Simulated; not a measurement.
# TaOs3 (Pm-3m): convergence test of the plane-wave cutoff

How high a cutoff does TaOs3 (Pm-3m) need? Wanted for TaOs3 (Pm-3m): a convergence test of the plane-wave cutoff.

All numbers are computed with the Python package of the program. Level of theory: DFT LDA, plane waves, PAW.

## 1. Starting point

Symmetry: Pm-3m, No. 221, cubic system. Conventional cell: a = 3.915 Å, b = 3.915 Å, c = 3.915 Å, α = 90.00°, β = 90.00°, γ = 90.00°. Ta (site symmetry m-3m) is surrounded by 12 Os at 2.77 Å. Around Os (site symmetry 4/mmm) lie 4 Ta at 2.77 Å and 8 Os at 2.77 Å.

The script holds or builds the structure itself.

## 2. Script

Contents of ecut_taos3.py:

```python
"""Convergence of TaOs3 with the plane-wave cutoff."""

import dft as az
import numpy as np
from tabulate import tabulate

vectors = np.array([
    [3.914972, 0.0, 0.0],
    [0.0, 3.914972, 0.0],
    [0.0, 0.0, 3.914972],
])
cell = (
    az.Lattice.of(vectors)
    .atom("Ta", (0.0, 0.0, 0.0))
    .atom("Os", (0.0, 0.5, 0.5))
    .atom("Os", (0.5, 0.0, 0.5))
    .atom("Os", (0.5, 0.5, 0.0))
)

calculation = cell.calculation()
calculation = calculation.scf(lower_state_search="off", algorithm="direct_min")
calculation = calculation.occupations("Gaussian", width=0.01)
calculation = calculation.functional("lda")
calculation = calculation.kpoints(7, 7, 7)
calculation = calculation.forces()
calculation = calculation.stress()

rows = []
for value in [250, 350, 450, 550]:
    report = calculation.basis(value).run(threads=1).report
    rows.append((value, report["free_energy_ev"] / len(report["lattice"]["sites"]), report["n_iterations"], sum(report["stress_gpa"][i][i] for i in range(3)) / 3, max(abs(f) for row in report["forces_ev_ang"] for f in row), report["n_pw"]))

print(tabulate(rows, headers=["cutoff (eV)", "F/atom (eV)", "iterations", "P (GPa)", "max component (eV/A)", "plane waves"], floatfmt=".4f", tablefmt="simple"))

# the last row is the reference
for row in rows[:-1]:
    shift = 1000 * (row[1] - rows[-1][1])
    print(f"{row[0]}: {shift:+.2f} meV/atom" + ("  (within 2 meV)" if abs(shift) < 2 else ""))
```

## 3. What the engine is handed

The package turns the script's settings into the engine's input (first run):

```yaml
crystal:
  lattice:
    - [3.914972, 0.0, 0.0]
    - [0.0, 3.914972, 0.0]
    - [0.0, 0.0, 3.914972]
  atoms:
    - { symbol: Ta, position: [0.0, 0.0, 0.0] }
    - { symbol: Os, position: [0.0, 0.5, 0.5] }
    - { symbol: Os, position: [0.5, 0.0, 0.5] }
    - { symbol: Os, position: [0.5, 0.5, 0.0] }
basis:
  ecutwfc: 250.0
kpoints:
  mp_grid:
    grid: [7, 7, 7]
hamiltonian:
  xc: lda
scf:
  algorithm: direct_min
  lower_state_search: "off"
  occupations:
    method: gaussian
    width: 0.01
output:
  forces: true
  stress: true
```

## 4. Running it

Command:

```bash
$ python ecut_taos3.py
```

The program printed:

```text
DeckWarning: basis.ecutwfc = 250 eV is below the records' recommended 420 eV, and the density's cutoff is lower with it unless basis.ecutrho_ratio is high enough to keep the records' density cutoff: compare with a run at a higher cutoff
DeckWarning: basis.ecutwfc = 350 eV is below the records' recommended 420 eV, and the density's cutoff is lower with it unless basis.ecutrho_ratio is high enough to keep the records' density cutoff: compare with a run at a higher cutoff
  cutoff (eV)    F/atom (eV)    iterations    P (GPa)    max component (eV/A)    plane waves
-------------  -------------  ------------  ---------  ----------------------  -------------
          250    -10758.7219             5    -9.0849                  0.0000            515
          350    -10759.6211             5   -12.0658                  0.0000            895
          450    -10759.6288             6   -12.0348                  0.0000           1309
          550    -10759.6296             6   -12.0399                  0.0000           1791
250: +907.69 meV/atom
350: +8.46 meV/atom
450: +0.80 meV/atom  (within 2 meV)
```

(Warnings from the package without file and line.)

Wall time 40 s (1 thread of Arm Neoverse V1, shared host); peak memory 0.51 GiB.

## 5. What changed from run to run

The engine's inputs for the other runs:

Run 2, against run 1:

```diff
@@ -12 +12 @@
-  ecutwfc: 250.0
+  ecutwfc: 350.0
```

Run 3, against run 1:

```diff
@@ -12 +12 @@
-  ecutwfc: 250.0
+  ecutwfc: 450.0
```

Run 4, against run 1:

```diff
@@ -12 +12 @@
-  ecutwfc: 250.0
+  ecutwfc: 550.0
```

Lines on the test bed's own set-up are left out of the output.

## 6. Run by run

From the records of these 4 runs:

| run | cutoff (eV) | energy from run 4 (meV/atom) | pressure (GPa) | SCF cycles | CPU time (s) |
| --- | --- | --- | --- | --- | --- |
| 1 | 250 | 907.69 | -9.08 | 5 | 5.7 |
| 2 | 350 | 8.46 | -12.07 | 5 | 7.1 |
| 3 | 450 | 0.80 | -12.03 | 6 | 12 |
| 4 | 550 | 0.00 | -12.04 | 6 | 14 |

Energies are free energies F = E - TS of the smeared occupations. 

## 7. Outcome

| quantity | value |
| --- | --- |
| runs compared | 4 |
| last run but one, from the last | +0.80 meV/atom |
| within 5 meV/atom of the last run from | 450 |

What this shows: Runs 1, 2: each has a cutoff under the recommended one, so what rests on them isn't a property of the system. From 450 eV on it stays within 2 meV an atom of the value at 550 eV; the first row (250 eV) is off by 907.7 meV and the last but one by 0.80 meV. The energy falls steadily, as expected when plane waves are added. The pressure moves from -9.08 to -12.04 GPa (the program's stress holds a Pulay correction, so it settles early). The last run costs about 2.5 times the first. Caveats:
- The run is spin-unpolarised.
- The mesh is modest for a metal, so energies can be off by several to tens of meV an atom and pressures by half a GPa or more; differences at equal mesh fare better.
- Forces vanish by symmetry here and test nothing.
- Pressure is positive in compression.
- Spin-orbit coupling, which matters for elements this heavy, is left out.
- The structure comes from a database of computed cells and needn't be a stable or known phase.
- Shifts are counted from the last row, which is itself no proven limit.
